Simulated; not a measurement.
**BGe (doublet): from Hartree-Fock to the top rungs at distance Ge1–B2 = 4.470 Å, cc-pVDZ**

Aim: climb from Hartree-Fock through coupled cluster and multireference methods for BGe (doublet) at one geometry and basis, and see what each rung misses.

The runs use an electronic-structure code, Gaussian basis; cc-pVDZ, core rule «outside noble gas», up to 15 orbitals frozen.

The runs, in order: UHF; CCSD(T) on ROHF; CCSD(T) on UHF; BCCD(T) on ROHF; CISD; CCSDT(Q) on ROHF; CCSDT(Q) on UHF; CASSCF and MRCISD+Q, 3 electrons in 3 orbitals; CASSCF and NEVPT2, 3 electrons in 3 orbitals; CASSCF and MRCISD+Q, 7 electrons in 8 orbitals; CASSCF and NEVPT2, 7 electrons in 8 orbitals.

22 further runs of the same task are left out: 3 for a known fault of the program, 15 that didn't finish, 4 set aside as unsound or not needed.

## Step 1: The system

The geometry derives from a PBE0/def2-TZVP stationary point (not a proven minimum). One bond is set to the value named and the two fragments are kept rigid. No spin-orbit coupling is included. The filled d shell of Ge may be among the frozen orbitals whatever the setting's name suggests; the logs give the count.

2 atoms, charge 0, spin multiplicity 2.

Atoms are counted from 1 here; the program's logs count them from 0.

No contacts short enough for the rule that draws bonds.

In the tables R marks a restricted open-shell determinant and U an unrestricted one; 'pair' is the active space of 3 electrons in 3 orbitals; 'valence' is the active space of 7 electrons in 8 orbitals; energies count from the table's Hartree-Fock row.

## Step 2: UHF

in.yaml reads:

```yaml
crystal:
  periodic: [false, false, false]
  atoms:
    - {symbol: Ge, position_ang: [0.000000, 0.000000, 0.000000]}
    - {symbol: B, position_ang: [0.000000, 0.000000, 4.470000]}
basis:
  gaussian: {orbitals: cc-pVDZ}
magnetization: {spin_polarized: true, initial_magnetization: 1}
hamiltonian: {xc: hf}
output: {orbitals: {seedname: orbitals}}
```

On the command line:

```bash
$ dft run in.yaml --threads 1 --pin off --events-out ev --progress --plain --max-ram 2393MiB
```

What it wrote:

```text
Functional definition: HF
  name "HF"
  cite "Fock, Z. Phys. 61, 126 (1930) doi:10.1007/BF01340294"
  parent pbe
  exchange = exact_x
  correlation = 0
462 factors; integrals over basis functions are off by at most 2.5e-4 eV
mean field evaluation 1: about -57133.8075 eV, gradient 8.4e0 eV
mean field evaluation 2: about -57133.8119 eV, gradient 8.4e0 eV
mean field evaluation 4: about -57136.1262 eV, gradient 4.1e0 eV
mean field evaluation 8: about -57136.3720 eV, gradient 1.5e0 eV
mean field evaluation 16: about -57139.0451 eV, gradient 1.3e-2 eV
mean field evaluation 32: about -57139.0452 eV, gradient 1.2e-1 eV
mean field evaluation 64: about -57139.0597 eV, gradient 3.2e-2 eV
mean field evaluation 96: about -57139.0894 eV, gradient 4.8e-1 eV
mean field evaluation 128: about -57139.0878 eV, gradient 3.2e-2 eV
mean field evaluation 160: about -57139.0619 eV, gradient 6.9e-2 eV
mean field evaluation 192: about -57132.1425 eV, gradient 1.1e1 eV
mean field evaluation 224: about -57139.0508 eV, gradient 2.4e-1 eV
mean field evaluation 256: about -57138.6834 eV, gradient 2.0e-1 eV
mean field evaluation 288: about -57137.8104 eV, gradient 6.9e0 eV
mean field evaluation 320: about -57139.0475 eV, gradient 7.8e-1 eV
mean field evaluation 352: about -57138.6759 eV, gradient 7.5e-1 eV
mean field evaluation 384: about -57139.0692 eV, gradient 1.6e-2 eV
mean field evaluation 416: about -57136.2851 eV, gradient 1.8e-5 eV
mean field -57139.09833584 eV, -2099.8231335701 hartree, gradient 3.7e-7 eV, S^2 1.766488; 8 other end points of the search recorded, 0 dependent functions left out
reference -57139.09833584 eV, -2099.8231335701 hartree; 19, 18 occupied and 22, 23 virtual orbitals, 462 factors
Total energy: -57139.09833584 eV, -2099.8231335701 hartree
```

It took 3.4 s on 1 thread of Arm Neoverse V2, shared host.

From the report: ⟨S²⟩ of the determinant 1.766 (pure doublet: 0.75). The determinant is far from a pure spin state, so its energy mixes those of several spin states (harmless only where they are near-degenerate, as at dissociation).

## Step 3: CCSD(T) on ROHF

in.yaml reads:

```yaml
crystal:
  periodic: [false, false, false]
  atoms:
    - {symbol: Ge, position_ang: [0.000000, 0.000000, 0.000000]}
    - {symbol: B, position_ang: [0.000000, 0.000000, 4.470000]}
basis:
  gaussian: {orbitals: cc-pVDZ}
magnetization: {spin_polarized: false, initial_magnetization: 1}
correlation: {method: ccsd_t, electrons: outside_noble_gas}
```

Launched as before.

What it wrote (excerpt; [...] marks lines left out):

```text
Functional definition: HF
  name "HF"
  cite "Fock, Z. Phys. 61, 126 (1930) doi:10.1007/BF01340294"
  parent pbe
[...]
462 factors; integrals over basis functions are off by at most 2.5e-4 eV
[...]
mean field -57137.33408138 eV, -2099.7582984147 hartree, gradient 3.7e-6 eV, S^2 0.750000; 25 other end points of the search recorded, 0 dependent functions left out
[...]
determinant -57137.33408138 eV, -2099.7582984147 hartree, with singles and doubles -57141.11189834 eV, -2099.8971306273 hartree
determinant -57137.33119236 eV, -2099.7581922453 hartree, with singles and doubles -57141.10874827 eV, -2099.8970148642 hartree
determinant -57137.27796039 eV, -2099.7562360063 hartree, with singles and doubles -57141.07243154 eV, -2099.8956802493 hartree
determinant -57137.25606474 eV, -2099.7554313559 hartree, with singles and doubles -57141.04769559 eV, -2099.8947712199 hartree
[...]
determinant -57137.18070100 eV, -2099.7526617895 hartree, with singles and doubles -57141.01646151 eV, -2099.8936233883 hartree
determinant -57136.20167196 eV, -2099.7166831359 hartree, with singles and doubles -57142.14207960 eV, -2099.9349890901 hartree
unrestricted determinant -57139.09833584 eV, -2099.8231335701 hartree, S^2 1.7665
15 core orbitals not correlated: weight in the atoms' cores, before any rotation towards them, 1.000 or more for the frozen orbitals, at most 0.000 for the correlated occupied ones
reference -57136.20167196 eV, -2099.7166831359 hartree; 4, 3 occupied and 22, 23 virtual orbitals, 462 factors
second order -3.62556931 eV of doubles, -0.05983476 eV of singles
cycle   1  -5.94040316 eV  change    4.5e-6 eV  update   3.2e-6
[...]
cycle   4  -5.94039703 eV  change    1.0e-6 eV  update   9.5e-7
perturbative correction -0.14979301 eV, -0.0055047917 hartree
WARN: the results are in doubt because among natural orbitals the method converges to other amplitudes
Total energy: -57142.29186200 eV, -2099.9404934918 hartree
In doubt: among natural orbitals the method converges to other amplitudes
```

Run time: 17 s. Hardware: 1 thread of Arm Neoverse V2, shared host.

From the report: correlation -6.0902 eV; T1 0.308; largest double amplitude 0.11. The program marks this result as in doubt; its last lines say why.

## Step 4: CCSD(T) on UHF

Changes to in.yaml since step 3:

```diff
@@ -7,3 +7,3 @@
   gaussian: {orbitals: cc-pVDZ}
-magnetization: {spin_polarized: false, initial_magnetization: 1}
+magnetization: {spin_polarized: true, initial_magnetization: 1}
 correlation: {method: ccsd_t, electrons: outside_noble_gas}
```

Same command.

What it wrote (excerpt; [...] marks lines left out):

```text
Functional definition: HF
  name "HF"
  cite "Fock, Z. Phys. 61, 126 (1930) doi:10.1007/BF01340294"
  parent pbe
[...]
462 factors; integrals over basis functions are off by at most 2.5e-4 eV
[...]
mean field -57139.09833584 eV, -2099.8231335701 hartree, gradient 1.2e-9 eV, S^2 1.766488; 40 other end points of the search recorded, 0 dependent functions left out
determinant -57139.09833584 eV, -2099.8231335701 hartree, with singles and doubles -57142.23372511 eV, -2099.9383570006 hartree
determinant -57139.06883236 eV, -2099.8220493373 hartree, with singles and doubles -57142.20678910 eV, -2099.9373671205 hartree
determinant -57139.06006381 eV, -2099.8217270992 hartree, with singles and doubles -57142.19880985 eV, -2099.9370738884 hartree
determinant -57139.04551667 eV, -2099.8211925014 hartree, with singles and doubles -57142.18216535 eV, -2099.9364622145 hartree
[...]
determinant -57138.65660719 eV, -2099.8069003418 hartree, with singles and doubles -57141.84023746 eV, -2099.9238965963 hartree
determinant -57138.61290589 eV, -2099.8052943485 hartree, with singles and doubles -57141.80454235 eV, -2099.9225848250 hartree
determinant -57136.28507262 eV, -2099.7197480538 hartree, with singles and doubles -57141.65328649 eV, -2099.9170262749 hartree
15 core orbitals not correlated: weight in the atoms' cores, before any rotation towards them, 1.000 or more for the frozen orbitals, at most 0.000 for the correlated occupied ones
reference -57139.09833584 eV, -2099.8231335701 hartree; 4, 3 occupied and 22, 23 virtual orbitals, 462 factors
second order -2.09681250 eV of doubles, -0.00000000 eV of singles
cycle   1  -3.13496203 eV  change    2.3e-6 eV  update   3.4e-6
perturbative correction -0.04299420 eV, -0.0015800079 hartree
WARN: the results are in doubt because among natural orbitals the method converges to other amplitudes
Total energy: -57142.27629207 eV, -2099.9399213074 hartree
In doubt: among natural orbitals the method converges to other amplitudes
```

It took 26 s on 1 thread of Arm Neoverse V2, shared host.

From the report: ⟨S²⟩ of the determinant 1.766 (pure doublet: 0.75); correlation -3.1780 eV; T1 0.010; largest double amplitude 0.13. The determinant is far from a pure spin state, so its energy mixes those of several spin states (harmless only where they are near-degenerate, as at dissociation). The program marks this result as in doubt; its last lines say why.

## Step 5: BCCD(T) on ROHF

in.yaml reads:

```yaml
crystal:
  periodic: [false, false, false]
  atoms:
    - {symbol: Ge, position_ang: [0.000000, 0.000000, 0.000000]}
    - {symbol: B, position_ang: [0.000000, 0.000000, 4.470000]}
basis:
  gaussian: {orbitals: cc-pVDZ}
magnetization: {spin_polarized: false, initial_magnetization: 1}
correlation: {method: bccd_t, electrons: outside_noble_gas}
```

The command is unchanged.

What it wrote (excerpt; [...] marks lines left out):

```text
Functional definition: HF
  name "HF"
  cite "Fock, Z. Phys. 61, 126 (1930) doi:10.1007/BF01340294"
  parent pbe
[...]
462 factors; integrals over basis functions are off by at most 2.5e-4 eV
[...]
mean field -57137.33408138 eV, -2099.7582984147 hartree, gradient 3.7e-6 eV, S^2 0.750000; 25 other end points of the search recorded, 0 dependent functions left out
[...]
determinant -57137.33408138 eV, -2099.7582984147 hartree, with singles and doubles -57141.11189834 eV, -2099.8971306273 hartree
determinant -57137.33119236 eV, -2099.7581922453 hartree, with singles and doubles -57141.10874827 eV, -2099.8970148642 hartree
determinant -57137.27796039 eV, -2099.7562360063 hartree, with singles and doubles -57141.07243154 eV, -2099.8956802493 hartree
determinant -57137.25606474 eV, -2099.7554313559 hartree, with singles and doubles -57141.04769559 eV, -2099.8947712199 hartree
[...]
determinant -57137.18070100 eV, -2099.7526617895 hartree, with singles and doubles -57141.01646151 eV, -2099.8936233883 hartree
determinant -57136.20167196 eV, -2099.7166831359 hartree, with singles and doubles -57142.14207960 eV, -2099.9349890901 hartree
unrestricted determinant -57139.09833584 eV, -2099.8231335701 hartree, S^2 1.7665
15 core orbitals not correlated: weight in the atoms' cores, before any rotation towards them, 1.000 or more for the frozen orbitals, at most 0.000 for the correlated occupied ones
reference -57136.20167196 eV, -2099.7166831359 hartree; 4, 3 occupied and 22, 23 virtual orbitals, 462 factors
second order -3.62556931 eV of doubles, -0.05983476 eV of singles
cycle   1  -6.35794915 eV  change   -4.2e-1 eV  update   9.8e-2
[...]
cycle  21  -5.97783906 eV  change   -9.9e-9 eV  update   2.1e-6
perturbative correction -0.04558502 eV, -0.0016752185 hartree
WARN: these amplitudes may be one of several solutions (largest doubles amplitude 0.13, level shift 4.51 eV)
Total energy: -57142.22509604 eV, -2099.9380398880 hartree
```

Wall time 18 s (1 thread of Arm Neoverse V2, shared host).

From the report: correlation -6.0234 eV; largest double amplitude 0.13. The report flags that the cluster equations may have other roots.

## Step 6: CISD

Changes to in.yaml since step 5:

```diff
@@ -8,2 +8,2 @@
 magnetization: {spin_polarized: false, initial_magnetization: 1}
-correlation: {method: bccd_t, electrons: outside_noble_gas}
+correlation: {active_space: {ras: {orbitals: [3, 1, 22], electrons: 7, max_holes: 2, max_particles: 2}, fixed_orbitals: true}}
```

Launched as before.

What it wrote (excerpt; [...] marks lines left out):

```text
Functional definition: HF
  name "HF"
  cite "Fock, Z. Phys. 61, 126 (1930) doi:10.1007/BF01340294"
  parent pbe
[...]
462 factors; integrals over basis functions are off by at most 2.5e-4 eV
[...]
mean field -57137.33408138 eV, -2099.7582984147 hartree, gradient 3.7e-6 eV, S^2 0.750000; 22 other end points of the search recorded, 0 dependent functions left out
reference -57137.33408138 eV, -2099.7582984147 hartree; 19, 18 occupied and 22, 23 virtual orbitals, 462 factors
state -57140.70890307 eV, -2099.8823208242 hartree
Total energy: -57140.70890307 eV, -2099.8823208242 hartree
```

It took 4 s on 1 thread of Arm Neoverse V2, shared host.

From the report: 3,342 determinants.

## Step 7: CCSDT(Q) on ROHF

Changes to in.yaml since step 6:

```diff
@@ -8,2 +8,2 @@
 magnetization: {spin_polarized: false, initial_magnetization: 1}
-correlation: {active_space: {ras: {orbitals: [3, 1, 22], electrons: 7, max_holes: 2, max_particles: 2}, fixed_orbitals: true}}
+correlation: {method: ccsdt_q, electrons: outside_noble_gas}
```

The command is unchanged.

What it wrote (excerpt; [...] marks lines left out):

```text
Functional definition: HF
  name "HF"
  cite "Fock, Z. Phys. 61, 126 (1930) doi:10.1007/BF01340294"
  parent pbe
[...]
740 factors; integrals over basis functions are off by at most 1.5e-7 eV
[...]
mean field -57137.33412129 eV, -2099.7582998814 hartree, gradient 1.7e-6 eV, S^2 0.750000; 23 other end points of the search recorded, 0 dependent functions left out
[...]
determinant -57137.33412129 eV, -2099.7582998814 hartree, with singles and doubles -57141.11193234 eV, -2099.8971318768 hartree
determinant -57137.33123189 eV, -2099.7581936978 hartree, with singles and doubles -57141.10879644 eV, -2099.8970166345 hartree
determinant -57137.27798751 eV, -2099.7562370028 hartree, with singles and doubles -57141.07249657 eV, -2099.8956826387 hartree
determinant -57137.25609710 eV, -2099.7554325452 hartree, with singles and doubles -57141.04780751 eV, -2099.8947753327 hartree
[...]
determinant -57136.20165962 eV, -2099.7166826825 hartree, with singles and doubles -57141.65599746 eV, -2099.9171259010 hartree
determinant -57136.20165962 eV, -2099.7166826825 hartree, with singles and doubles -57142.14209409 eV, -2099.9349896228 hartree
unrestricted determinant -57139.09835110 eV, -2099.8231341311 hartree, S^2 1.7665
15 core orbitals not correlated: weight in the atoms' cores, before any rotation towards them, 1.000 or more for the frozen orbitals, at most 0.000 for the correlated occupied ones
reference -57136.20165962 eV, -2099.7166826825 hartree; 4, 3 occupied and 22, 23 virtual orbitals, 740 factors
second order -3.62562195 eV of doubles, -0.05983369 eV of singles
cycle   1  -5.94043711 eV  change   -2.6e-6 eV  update   3.3e-2
[...]
the amplitudes didn't converge, or were refused; trying again from first-order amplitudes
[...]
cycle 116  -6.05446395 eV  change    8.4e-8 eV  update   1.9e-7
perturbative correction -0.01715212 eV, -0.0006303287 hartree
WARN: these amplitudes may be one of several solutions (largest doubles amplitude 0.85, level shift 4.51 eV)
Total energy: -57142.27327568 eV, -2099.9398104574 hartree
```

Wall time 61 s (1 thread of Arm Neoverse V2, shared host).

From the report: correlation -6.0716 eV; T1 0.052; largest double amplitude 0.85. The report flags that the cluster equations may have other roots.

(Continued in part 2 of 2.)
